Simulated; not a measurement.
# SnO2: a test of stability by relaxation, part 2 of 3

The task, for SnO2: disturb the structure and relax it again.

DFT LDA, scalar-relativistic, plane waves, PAW.

**5. Relaxation of the disturbed structure**

input.yaml reads:

```yaml
crystal:
  lattice:
    - [4.7531069426, -0.0344073559, -0.053303272]
    - [-0.0416621301, 5.660591346, -0.0068604756]
    - [-0.0589796125, -0.0062691996, 5.2274594194]
  atoms:
    - { symbol: Sn, position: [0.4798963642, 0.662848491, 0.7424638456] }
    - { symbol: Sn, position: [0.0214795195, 0.8231471033, 0.2578403935] }
    - { symbol: Sn, position: [0.490137088, 0.3403772247, 0.2499851622] }
    - { symbol: Sn, position: [0.0146730453, 0.1523875505, 0.7627843706] }
    - { symbol: O, position: [0.7107280705, 0.6218534461, 0.0573172936] }
    - { symbol: O, position: [0.2420895288, 0.8742178764, 0.9253240296] }
    - { symbol: O, position: [0.7715371079, 0.8953242328, 0.5954402363] }
    - { symbol: O, position: [0.2519822647, 0.6033539147, 0.4558963122] }
    - { symbol: O, position: [0.7374598974, 0.3828905474, 0.5440477385] }
    - { symbol: O, position: [0.2312687131, 0.1154013512, 0.4008092201] }
    - { symbol: O, position: [0.7724065028, 0.0873304845, 0.0653358554] }
    - { symbol: O, position: [0.2763418978, 0.4408677773, 0.9427555425] }
basis:
  ecutwfc: 420
kpoints:
  mp_grid: { grid: [6, 4, 4] }
hamiltonian:
  xc: lda
scf:
  occupations: { method: gaussian, width: 0.05 }
output:
  forces: true
  stress: true
  eigenvalues: true
relax:
  adjacent_minimum: "off"
  f_tol: 0.01
  max_steps: 80
  cell: { stress_tol: 0.1 }
```

Launch:

```
$ dft run input.yaml --threads 2 --pin off --max-ram 5120MiB --backend cpu --events-out ev --progress --plain --runs-dir out
```

Standard output:

```text
Warning: RAYON_NUM_THREADS=2 ignored (pool sized by the plan → 2); use --threads N
Engine: dft, x86_64-unknown-linux-gnu
Pseudopotentials: kind: paw
Pseudopotential: Sn, paw, valence charge 14, recommended cutoff 420 eV (normal), Sn.paw
Pseudopotential: O, paw, valence charge 6, recommended cutoff 420 eV (normal), O.paw
Functional definition: SPW92
  exchange = slater_x
  correlation = pw_c
Crystal: 12 atoms, lattice volume = 140.621 Å³
Basis set: ecut = 420 eV, 2737 PW (Γ)
Bands: 64, of which v1, the nominal top of the filled ones, is band 52 counted from 1 (51 counted from 0)
Symmetry: 1 space group operations
Space group: P1 (ITA 1), of the structure as read, at distance tolerance 5.2e-5 Å
k-points: 52 of 96 (time reversal used)
Non-local potential: Sn, projectors of the file, l = 0: 2, l = 1: 2, l = 2: 2, l = 3: 2
Non-local potential: O, projectors of the file, l = 0: 2, l = 1: 2, l = 2: 1
PAW form: soft (Blöchl's): semilocal exchange-correlation on the pseudo side does not see the compensation charge
PAW frozen core: Sn, regenerated for the run's functional, and the local potential with it (the file was generated under x = pbe(κ = 0.804, μ = 0.2195149727645171), c = pbe(β = 0.06672455060314922))
PAW frozen core: O, regenerated for the run's functional, and the local potential with it (the file was generated under x = pbe(κ = 0.804, μ = 0.2195149727645171), c = pbe(β = 0.06672455060314922))
PAW one-centre angular grid: Sn, 590 points (default); XC on 64 Gauss nodes
PAW one-centre angular grid: O, 110 points (default); XC on 64 Gauss nodes
Initial density: superposition of atomic densities (neutral atoms: chi_scale 0, normalization atom), corrected by the library's trained network
Initial wavefunctions: pseudopotential atomic-orbital guess
Functional: x = slater, c = lda
SCF iter   1: F=—  HF=-27958.205034 eV  |F-HF|=—  |Δ(HF+E_count)|=         —  Δρ=1.89e-2  dr2=4.19e-1  ethr=1.77e-3  ⟨swp⟩=6.4  Hψ=14192  notcnv=0  defer=60
preconditioner: auto → Resta (q_TF=auto, 2.595 Å⁻¹)  ε∞=3.8  [insulator: Δε(μ)=0.758 eV  Ē_g=19.149 eV  σ=0.050 eV  W_gap=1.00  n_scr=36 (ndim 8)  ℏωp=31.9 eV  f_vac=0.028  D(μ)=0.00/eV (n_scr^D=0)  ε∞_Penn≈3.8]
SCF iter   2: F=—  HF=-27958.088299 eV  |F-HF|=—  |Δ(HF+E_count)|=   1.17e-1  Δρ=5.06e-3  dr2=1.48e-2  ethr=4.03e-4  ⟨swp⟩=2.0  Hψ=5082  notcnv=0  defer=351
SCF iter   3: F=—  HF=-27958.083906 eV  |F-HF|=—  |Δ(HF+E_count)|=   4.39e-3  Δρ=2.21e-3  dr2=3.63e-3  ethr=1.42e-5  ⟨swp⟩=2.3  Hψ=5527  notcnv=0  defer=351
SCF iter   4: F=—  HF=-27958.082855 eV  |F-HF|=—  |Δ(HF+E_count)|=   1.05e-3  Δρ=7.29e-4  dr2=5.91e-4  ethr=3.49e-6  ⟨swp⟩=2.9  Hψ=5703  notcnv=0  defer=351
SCF iter   5: F=—  HF=-27958.082754 eV  |F-HF|=—  |Δ(HF+E_count)|=   1.01e-4  Δρ=2.85e-4  dr2=1.00e-4  ethr=5.69e-7  ⟨swp⟩=2.1  Hψ=4415  notcnv=0  defer=351
SCF iter   6: F=—  HF=-27958.082744 eV  |F-HF|=—  |Δ(HF+E_count)|=   9.85e-6  Δρ=7.91e-5  dr2=8.25e-6  ethr=9.64e-8  ⟨swp⟩=2.0  Hψ=3859  notcnv=0  defer=351
SCF iter   7: F=—  HF=-27958.082746 eV  |F-HF|=—  |Δ(HF+E_count)|=   1.66e-6  Δρ=6.22e-5  dr2=4.61e-6  ethr=7.94e-9  ⟨swp⟩=2.0  Hψ=4504  notcnv=0  defer=351
SCF iter   8: F=-27958.082745 eV  HF=-27958.082745 eV  |F-HF|=9.72e-9  |Δ(HF+E_count)|=   7.05e-7  Δρ=8.80e-6  dr2=9.29e-8  ethr=9.62e-11  ⟨swp⟩=10.9  Hψ=19068  notcnv=0
SCF 1 converged in 8 iterations: F = -27958.082745 eV  dr2 = 9.29e-8
relax step   1: F+E_penalty+E_count = -27958.08274481 eV  Δ(F+E_penalty+E_count) = +0.000e0 eV  max|allowed force component| = 5.408e0 eV/Å  Δτ_max = 0.0000 Å  P = +5.276 GPa  Ω = 140.621 Å³  (8 SCF iters, dr2 threshold 1.00e-7 eV, accepted)
Crystal: 12 atoms, lattice volume = 140.123 Å³
Basis set: ecut = 420 eV, 2731 PW (Γ)
Initial density: handed on by an earlier stage of this run
Initial wavefunctions: those handed on with the density
iter 1 solved again at ethr=3.24e-4 eV; its pass at ethr=3.10e-3 eV (dr2=3.37e-1 eV) is discarded
SCF iter   1: F=—  HF=-27960.382284 eV  |F-HF|=—  |Δ(HF+E_count)|=         —  Δρ=2.35e-2  dr2=3.38e-1  ethr=3.24e-4  ⟨swp⟩=3.0  Hψ=17666  notcnv=0  defer=2
preconditioner: auto → Resta (q_TF=auto, 2.596 Å⁻¹)  ε∞=3.7  [insulator: Δε(μ)=1.460 eV  Ē_g=19.454 eV  σ=0.050 eV  W_gap=1.00  n_scr=38 (ndim 8)  ℏωp=32.0 eV  f_vac=0.023  D(μ)=0.00/eV (n_scr^D=0)  ε∞_Penn≈3.7]
SCF iter   2: F=—  HF=-27960.275890 eV  |F-HF|=—  |Δ(HF+E_count)|=   1.06e-1  Δρ=1.10e-2  dr2=8.17e-2  ethr=3.24e-4  ⟨swp⟩=2.6  Hψ=6183  notcnv=0  defer=5
SCF iter   3: F=—  HF=-27960.250812 eV  |F-HF|=—  |Δ(HF+E_count)|=   2.51e-2  Δρ=4.43e-3  dr2=2.10e-2  ethr=7.85e-5  ⟨swp⟩=2.5  Hψ=6356  notcnv=0  defer=5
SCF iter   4: F=—  HF=-27960.245667 eV  |F-HF|=—  |Δ(HF+E_count)|=   5.14e-3  Δρ=1.01e-3  dr2=2.12e-3  ethr=2.02e-5  ⟨swp⟩=2.0  Hψ=5070  notcnv=0  defer=5
SCF iter   5: F=—  HF=-27960.245140 eV  |F-HF|=—  |Δ(HF+E_count)|=   5.27e-4  Δρ=3.61e-4  dr2=2.40e-4  ethr=2.04e-6  ⟨swp⟩=2.1  Hψ=4512  notcnv=0  defer=5
SCF iter   6: F=—  HF=-27960.245106 eV  |F-HF|=—  |Δ(HF+E_count)|=   3.39e-5  Δρ=2.69e-4  dr2=7.95e-5  ethr=2.30e-7  ⟨swp⟩=2.5  Hψ=5595  notcnv=0  defer=5
SCF iter   7: F=—  HF=-27960.245091 eV  |F-HF|=—  |Δ(HF+E_count)|=   1.53e-5  Δρ=4.88e-5  dr2=2.62e-6  ethr=7.65e-8  ⟨swp⟩=2.0  Hψ=4441  notcnv=0  defer=5
SCF iter   8: F=-27960.245091 eV  HF=-27960.245092 eV  |F-HF|=6.68e-7  |Δ(HF+E_count)|=   5.58e-7  Δρ=2.69e-5  dr2=7.77e-7  ethr=1.15e-9  ⟨swp⟩=8.4  Hψ=15132  notcnv=0
SCF 2 converged in 8 iterations: F = -27960.245091 eV  dr2 = 7.77e-7
relax step   2: F+E_penalty+E_count = -27960.24509101 eV  Δ(F+E_penalty+E_count) = -2.162e0 eV  max|allowed force component| = 1.354e0 eV/Å  Δτ_max = 0.1948 Å  P = +0.345 GPa  Ω = 140.123 Å³  energy of the carried Pulay correction = +3.563e-3 eV  (8 SCF iters, dr2 threshold 1.20e-6 eV, accepted)
Crystal: 12 atoms, lattice volume = 139.720 Å³
Basis set: ecut = 420 eV, 2717 PW (Γ)
iter 1 solved again at ethr=1.06e-4 eV; its pass at ethr=3.10e-3 eV (dr2=1.10e-1 eV) is discarded
SCF iter   1: F=—  HF=-27960.622881 eV  |F-HF|=—  |Δ(HF+E_count)|=         —  Δρ=1.29e-2  dr2=1.12e-1  ethr=1.06e-4  ⟨swp⟩=3.2  Hψ=16015  notcnv=0
preconditioner: auto → Resta (q_TF=auto, 2.597 Å⁻¹)  ε∞=3.7  [insulator: Δε(μ)=1.476 eV  Ē_g=19.492 eV  σ=0.050 eV  W_gap=1.00  n_scr=38 (ndim 8)  ℏωp=32.0 eV  f_vac=0.021  D(μ)=0.00/eV (n_scr^D=0)  ε∞_Penn≈3.7]
SCF iter   2: F=—  HF=-27960.589520 eV  |F-HF|=—  |Δ(HF+E_count)|=   3.34e-2  Δρ=6.02e-3  dr2=2.21e-2  ethr=1.06e-4  ⟨swp⟩=2.4  Hψ=6726  notcnv=0
SCF iter   3: F=—  HF=-27960.584278 eV  |F-HF|=—  |Δ(HF+E_count)|=   5.24e-3  Δρ=2.26e-3  dr2=5.08e-3  ethr=2.13e-5  ⟨swp⟩=2.1  Hψ=6591  notcnv=0
SCF iter   4: F=—  HF=-27960.583240 eV  |F-HF|=—  |Δ(HF+E_count)|=   1.04e-3  Δρ=5.78e-4  dr2=4.16e-4  ethr=4.88e-6  ⟨swp⟩=2.0  Hψ=4397  notcnv=0
SCF iter   5: F=—  HF=-27960.583170 eV  |F-HF|=—  |Δ(HF+E_count)|=   7.02e-5  Δρ=1.55e-4  dr2=3.30e-5  ethr=4.00e-7  ⟨swp⟩=2.0  Hψ=4427  notcnv=0
SCF iter   6: F=—  HF=-27960.583166 eV  |F-HF|=—  |Δ(HF+E_count)|=   3.28e-6  Δρ=1.10e-4  dr2=1.33e-5  ethr=3.17e-8  ⟨swp⟩=2.5  Hψ=5361  notcnv=0
SCF iter   7: F=-27960.583164 eV  HF=-27960.583164 eV  |F-HF|=8.48e-8  |Δ(HF+E_count)|=   2.53e-6  Δρ=1.99e-5  dr2=4.28e-7  ethr=1.15e-9  ⟨swp⟩=6.8  Hψ=16285  notcnv=0
SCF 3 converged in 7 iterations: F = -27960.583164 eV  dr2 = 4.28e-7
relax step   3: F+E_penalty+E_count = -27960.58316390 eV  Δ(F+E_penalty+E_count) = -3.381e-1 eV  max|allowed force component| = 2.828e-2 eV/Å  Δτ_max = 0.1009 Å  P = -0.392 GPa  Ω = 139.720 Å³  energy of the carried Pulay correction = +6.447e-3 eV  (7 SCF iters, dr2 threshold 1.20e-6 eV, accepted)
[... 10 lines left out ...]
relax step   4: F+E_penalty+E_count = -27960.58570711 eV  Δ(F+E_penalty+E_count) = -2.543e-3 eV  max|allowed force component| = 1.206e-2 eV/Å  Δτ_max = 0.0052 Å  P = -0.082 GPa  Ω = 139.501 Å³  energy of the carried Pulay correction = +8.025e-3 eV  (5 SCF iters, dr2 threshold 1.20e-6 eV, accepted)
[... 9 lines left out ...]
relax step   5: F+E_penalty+E_count = -27960.58613083 eV  Δ(F+E_penalty+E_count) = -4.237e-4 eV  max|allowed force component| = 8.831e-4 eV/Å  Δτ_max = 0.0009 Å  P = -0.001 GPa  Ω = 139.446 Å³  energy of the carried Pulay correction = +8.420e-3 eV  (5 SCF iters, dr2 threshold 3.02e-8 eV, accepted)
[... 10 lines left out ...]
relax step   6: F+E_penalty+E_count = -27960.58026762 eV  Δ(F+E_penalty+E_count) = +5.863e-3 eV  max|allowed force component| = 1.657e-3 eV/Å  Δτ_max = 0.0000 Å  P = -0.079 GPa  Ω = 139.446 Å³  stress off target by 2.63e-1 GPa  SCF on the basis re-selected at this cell (its energy is not comparable with the rows above)  (6 SCF iters)
[... 10 lines left out ...]
relax step   7: F+E_penalty+E_count = -27960.58076708 eV  Δ(F+E_penalty+E_count) = -4.995e-4 eV  max|allowed force component| = 5.450e-4 eV/Å  Δτ_max = 0.0012 Å  P = +0.002 GPa  Ω = 139.396 Å³  energy of the carried Pulay correction = +3.578e-4 eV  (5 SCF iters, dr2 threshold 1.73e-7 eV, accepted)
iter 1 solved again at ethr=1.03e-7 eV; its pass at ethr=3.10e-3 eV (dr2=1.07e-4 eV) is discarded
SCF iter   1: F=—  HF=-27960.580416 eV  |F-HF|=—  |Δ(HF+E_count)|=         —  Δρ=3.18e-5  dr2=1.04e-7  ethr=1.03e-7  ⟨swp⟩=3.3  Hψ=23172  notcnv=0
preconditioner: auto → Resta (q_TF=auto, 2.598 Å⁻¹)  ε∞=3.7  [insulator: Δε(μ)=1.505 eV  Ē_g=19.508 eV  σ=0.050 eV  W_gap=1.00  n_scr=38 (ndim 8)  ℏωp=32.1 eV  f_vac=0.022  D(μ)=0.00/eV (n_scr^D=0)  ε∞_Penn≈3.7]
SCF iter   2: F=—  HF=-27960.580419 eV  |F-HF|=—  |Δ(HF+E_count)|=   3.06e-6  Δρ=1.59e-5  dr2=2.48e-8  ethr=1.00e-10  ⟨swp⟩=3.0  Hψ=6663  notcnv=0
SCF iter   3: F=—  HF=-27960.580420 eV  |F-HF|=—  |Δ(HF+E_count)|=   1.76e-7  Δρ=7.17e-6  dr2=5.12e-9  ethr=2.39e-11  ⟨swp⟩=2.1  Hψ=4061  notcnv=0
SCF iter   4: F=—  HF=-27960.580420 eV  |F-HF|=—  |Δ(HF+E_count)|=   4.48e-8  Δρ=7.61e-7  dr2=5.84e-10  ethr=4.92e-12  ⟨swp⟩=2.7  Hψ=5117  notcnv=0
SCF iter   5: F=-27960.580420 eV  HF=-27960.580420 eV  |F-HF|=3.64e-11  |Δ(HF+E_count)|=  8.73e-11  Δρ=3.74e-7  dr2=9.13e-11  ethr=1.00e-12  ⟨swp⟩=6.7  Hψ=12451  notcnv=0
SCF 8 converged in 5 iterations: F = -27960.580420 eV  dr2 = 9.13e-11
relax step   8: F+E_penalty+E_count = -27960.58041958 eV  Δ(F+E_penalty+E_count) = +3.475e-4 eV  max|allowed force component| = 5.182e-4 eV/Å  Δτ_max = 0.0000 Å  P = -0.000 GPa  Ω = 139.396 Å³  stress off target by 1.73e-2 GPa  SCF on the basis re-selected at this cell (its energy is not comparable with the rows above)  (5 SCF iters)
basis re-selected at this cell: Δ(F+E_penalty+E_count) = +3.475e-4 eV, ΔP = -0.002 GPa vs the last step (what re-selecting the basis moved, of the pressure what is left beyond the Pulay correction that the steps carried, after the strain that the cell walked since its last selection, with what the two solves' SCF thresholds leave and, on support functions, any second-order correction that the steps lacked; it is no measure of the basis error at this ecutwfc). This SCF's stress stands 1.73e-2 GPa from its target on what of the cell is left free (relax.cell.stress_tol is 1.00e-1 GPa) and its largest allowed force component is 5.18e-4 eV/Å (relax.f_tol is 1.00e-2 eV/Å): within both
SCF converged after 5 iterations
Free energy (F): -27960.580420 eV
Harris-Foulkes:  -27960.580420 eV  (|F-HF|=3.64e-11)
Internal energy: -27960.580420 eV  (E = F + TS)
E sigma→0 (E₀):  -27960.580420 eV
Fermi energy:    9.992240 eV
--- Per-component energies (eV) ---
  E_band       = -217.164944
  E_kinetic    = 2163.589131
  E_local      = -5495.193632  (includes V_loc(G=0)·N_el)
  E_nonlocal   = 301.969984
  E_hartree    = 2865.594462
  E_xc         = -2084.637329
  E_vxc        = -1129.674618  (∫ρ·V_xc dr)
  E_paw        = -17205.134773  (= ΣΔE_a)
  E_vpaw       = -1789.064721  (= ΣTr[D̂ρ^β])
  E_aug_tail   = 0.020006  (compensation charges beyond the density's cutoff)
  E_ewald      = -8509.263233
  E_core_change = 2.474965  (= ΣΔE_core)
  E_smearing   = -0.000000  (= −TS)
  E_closure    = -0.000000  (closes the sum)
  Σ components = -27960.580420   (vs F -27960.580420, Δ=0.00e0)
--- Forces (eV/Å), atoms counted from 1 ---
  atom   1  Sn     0.00010186     0.00013964    -0.00002395
  atom   2  Sn    -0.00026147    -0.00029942     0.00006696
  atom   3  Sn    -0.00019097    -0.00051816     0.00014851
  atom   4  Sn     0.00023376     0.00004353     0.00008223
  atom   5  O     -0.00009471    -0.00011521    -0.00031547
  atom   6  O     -0.00027283     0.00031664     0.00005574
  atom   7  O      0.00009661     0.00026899    -0.00003988
  atom   8  O      0.00012435    -0.00014010     0.00017330
  atom   9  O     -0.00007812     0.00024396    -0.00025285
  atom  10  O     -0.00002514    -0.00009085    -0.00008822
  atom  11  O      0.00022331    -0.00013624    -0.00005944
  atom  12  O      0.00014335     0.00028718     0.00025306
  max |Σ_I F_I| component: 3.17e-8 eV/Å
--- Stress (GPa, compression-positive) ---
       -0.009981       0.007324       0.009757
        0.007324       0.010699       0.001609
        0.009757       0.001609      -0.000947
  P = ⅓ Tr σ = -0.0001 GPa (-0.001 kbar)
--- Band table (eV; the first three rows and the last of 52) ---
  k-point 0: bands = ["-11.3208", "-11.1861", "-11.0965", "-10.7852", "-10.6453", "-10.4847", "-10.3694", "-10.3549", "-10.3113", "-10.2659", "-10.2477", "-10.2358", "-10.2048", "-10.1992", "-10.1569", "-10.1444", "-10.1380", "-10.1338", "-10.1206", "-10.1016", "-9.3820", "-7.5656", "-7.3027", "-7.2183", "-6.9064", "-5.6698", "-5.6084", "-5.4445", "1.2885", "2.2974", "2.4561", "4.0044", "4.3992", "4.7186", "4.9710", "6.2161", "6.2198", "6.3058", "6.4102", "7.0318", "7.1957", "7.2000", "7.7760", "7.8580", "8.1121", "8.3364", "8.6386", "8.6407", "8.6581", "9.0693", "9.1145", "9.2399", "10.7445", "15.4787", "15.5224", "16.0114", "16.2215", "17.1667", "17.9380", "19.2804", "19.3235", "19.4025", "20.0074", "20.4271"]
  k-point 1: bands = ["-11.2651", "-11.2316", "-11.2138", "-10.5811", "-10.5448", "-10.5041", "-10.4675", "-10.3722", "-10.3143", "-10.2692", "-10.2549", "-10.2500", "-10.2195", "-10.2081", "-10.1962", "-10.1466", "-10.1220", "-10.1165", "-10.1142", "-10.1119", "-9.1825", "-7.9242", "-7.2830", "-7.0826", "-6.9658", "-5.6493", "-5.5682", "-5.5488", "1.4195", "2.1752", "2.8261", "4.2616", "4.7901", "4.8667", "4.8813", "5.3321", "5.6709", "6.1019", "6.1579", "7.1070", "7.1504", "7.8099", "7.8671", "7.9740", "8.1144", "8.1854", "8.5754", "8.5755", "8.6511", "9.0701", "9.1093", "9.1190", "11.9811", "15.1183", "15.4540", "15.8708", "16.8688", "17.1737", "17.2033", "18.1699", "18.8780", "19.7915", "20.2758", "20.2884"]
  k-point 2: bands = ["-11.3183", "-11.3182", "-10.9186", "-10.9186", "-10.4215", "-10.4215", "-10.3672", "-10.3672", "-10.3221", "-10.3221", "-10.2611", "-10.2611", "-10.2171", "-10.2171", "-10.1778", "-10.1778", "-10.1332", "-10.1332", "-10.1088", "-10.1088", "-8.6244", "-8.6244", "-7.2947", "-7.2946", "-6.2548", "-6.2548", "-5.4887", "-5.4886", "1.7536", "1.7537", "4.2517", "4.2518", "4.4795", "4.4795", "5.1953", "5.1954", "5.2943", "5.2944", "6.4786", "6.4786", "7.2618", "7.2619", "8.1619", "8.1619", "8.4708", "8.4708", "8.4865", "8.4866", "8.9929", "8.9929", "9.0714", "9.0714", "13.7930", "13.7931", "15.4555", "15.4555", "17.0176", "17.0177", "17.7964", "17.7966", "18.6692", "18.6693", "20.9733", "20.9733"]
  k-point 51: bands = ["-11.1258", "-11.1258", "-11.1256", "-11.1255", "-10.5174", "-10.5174", "-10.5173", "-10.5173", "-10.2928", "-10.2928", "-10.2927", "-10.2926", "-10.1579", "-10.1579", "-10.1578", "-10.1577", "-10.1213", "-10.1213", "-10.1212", "-10.1211", "-7.5082", "-7.5081", "-7.5079", "-7.5077", "-6.3979", "-6.3979", "-6.3977", "-6.3975", "3.0099", "3.0100", "3.0102", "3.0103", "5.2304", "5.2305", "5.2306", "5.2308", "5.9144", "5.9145", "5.9148", "5.9149", "7.6258", "7.6258", "7.6260", "7.6262", "8.1861", "8.1862", "8.1864", "8.1864", "8.8633", "8.8634", "8.8637", "8.8638", "14.7354", "14.7355", "14.7362", "14.7363", "17.8810", "17.8810", "17.8814", "17.8817", "20.1211", "20.1214", "20.1220", "20.1222"]
--- Relaxed structure (6 steps of the walk, 6 accepted, 2 SCFs on fresh bases) ---
  F+E_penalty+E_count = -27960.58041958 eV   max|allowed force component| = 5.182e-4 eV/Å   (the final SCF, on the basis selected at the relaxed cell)
  cell:  # Å, volume = 139.3960 Å³
    - [4.7035017075867644, -0.0001511911182429969, -0.00023081333583149788]
    - [-0.00018505238472201954, 5.694593879037539, -6.27421757776192e-5]
    - [-0.00025447135356315015, -5.7222674974506844e-5, 5.204347810569729]
  atoms:
    - { symbol: Sn, position: [0.49999152492937865, 0.6673182289079169, 0.7500022239893342] }
    - { symbol: Sn, position: [1.7579715695370605e-5, 0.8326964204048043, 0.24999844865306606] }
    - { symbol: Sn, position: [0.5000090211888637, 0.33268563573804283, 0.24999603740452098] }
    - { symbol: Sn, position: [-1.6229323672291853e-5, 0.16730662912121652, 0.7499993291175308] }
    - { symbol: O, position: [0.7310138764105426, 0.6049080529936922, 0.07764363681886229] }
    - { symbol: O, position: [0.23101395521764928, 0.8950903130458776, 0.9223639122647432] }
    - { symbol: O, position: [0.7689880800581583, 0.8950793141164017, 0.5776233938357006] }
    - { symbol: O, position: [0.26899078041847424, 0.604904461778875, 0.4223475559682125] }
    - { symbol: O, position: [0.7310032913142396, 0.3950924901301274, 0.5776551360070713] }
    - { symbol: O, position: [0.23101622474063313, 0.1049177884390127, 0.422378287268843] }
    - { symbol: O, position: [0.768986295555459, 0.10490879978199591, 0.07763506468790468] }
    - { symbol: O, position: [0.2689855997745791, 0.3950918654420372, 0.922356974084212] }
```

It took 2.4 min on 2 threads of Oxide Virtual Turin-like (Zen 5), shared host; peak memory 0.67 GiB.

Relaxation path:

| step | energy from step 1 (eV/cell) | largest force component (eV/Å) | pressure (GPa) | volume (Å³) |
| --- | --- | --- | --- | --- |
| 1 | 0.0000 | 5.4082 | 5.28 | 140.62 |
| 2 | -2.1623 | 1.3536 | 0.34 | 140.12 |
| 3 | -2.5004 | 0.0283 | -0.39 | 139.72 |
| 4 | -2.5030 | 0.0121 | -0.08 | 139.50 |
| 5 | -2.5034 | 0.0009 | 0.00 | 139.45 |
| 6 | -2.4975 | 0.0017 | -0.08 | 139.45 |
| 7 | -2.4980 | 0.0005 | 0.00 | 139.40 |
| 8 | -2.4977 | 0.0005 | 0.00 | 139.40 |

Step 1 is the start. Steps 6, 8 each repeat the geometry before them on a plane-wave basis chosen anew, so the energy can jump there without any move.

|  | before | after | change |
| --- | --- | --- | --- |
| a (Å) | 4.754 | 4.704 | -1.1 % |
| b (Å) | 5.661 | 5.695 | +0.6 % |
| c (Å) | 5.228 | 5.204 | -0.4 % |
| α (°) | 90.13 | 90.00 | -0.1 % |
| β (°) | 91.29 | 90.01 | -1.4 % |
| γ (°) | 90.84 | 90.00 | -0.9 % |
| volume (Å³/atom) | 11.72 | 11.62 | -0.9 % |
| shortest distance (Å) | 1.856 | 2.022 | +8.9 % |
| space group (0.01 Å) | P1 | Pbcn | changed |

**6. The disturbance**

All atoms moved at random, sigma 0.25 Å a component, cell strained at random, sigma 0.03. Displacements in the unstrained cell, with the mean shift removed:

| atom | ux (Å) | uy (Å) | uz (Å) |
| --- | --- | --- | --- |
| Sn1 | -0.381 | 0.257 | -0.279 |
| Sn2 | -0.161 | -0.166 | 0.505 |
| Sn3 | 0.103 | 0.178 | 0.124 |
| Sn4 | -0.019 | -0.039 | -0.010 |
| O5 | -0.013 | 0.154 | -0.021 |
| O6 | -0.215 | -0.155 | 0.160 |
| O7 | -0.019 | -0.044 | -0.061 |
| O8 | -0.049 | -0.078 | -0.182 |
| O9 | 0.599 | -0.037 | -0.005 |
| O10 | 0.184 | -0.218 | -0.144 |
| O11 | 0.106 | 0.112 | 0.231 |
| O12 | -0.134 | 0.035 | -0.318 |

Strain (xx, yy, zz, yz, xz, xy; engineering shear): (-0.0175, 0.0063, -0.0138, -0.0279, -0.0276, 0.0259).

(Part 2 of 3 ends here.)
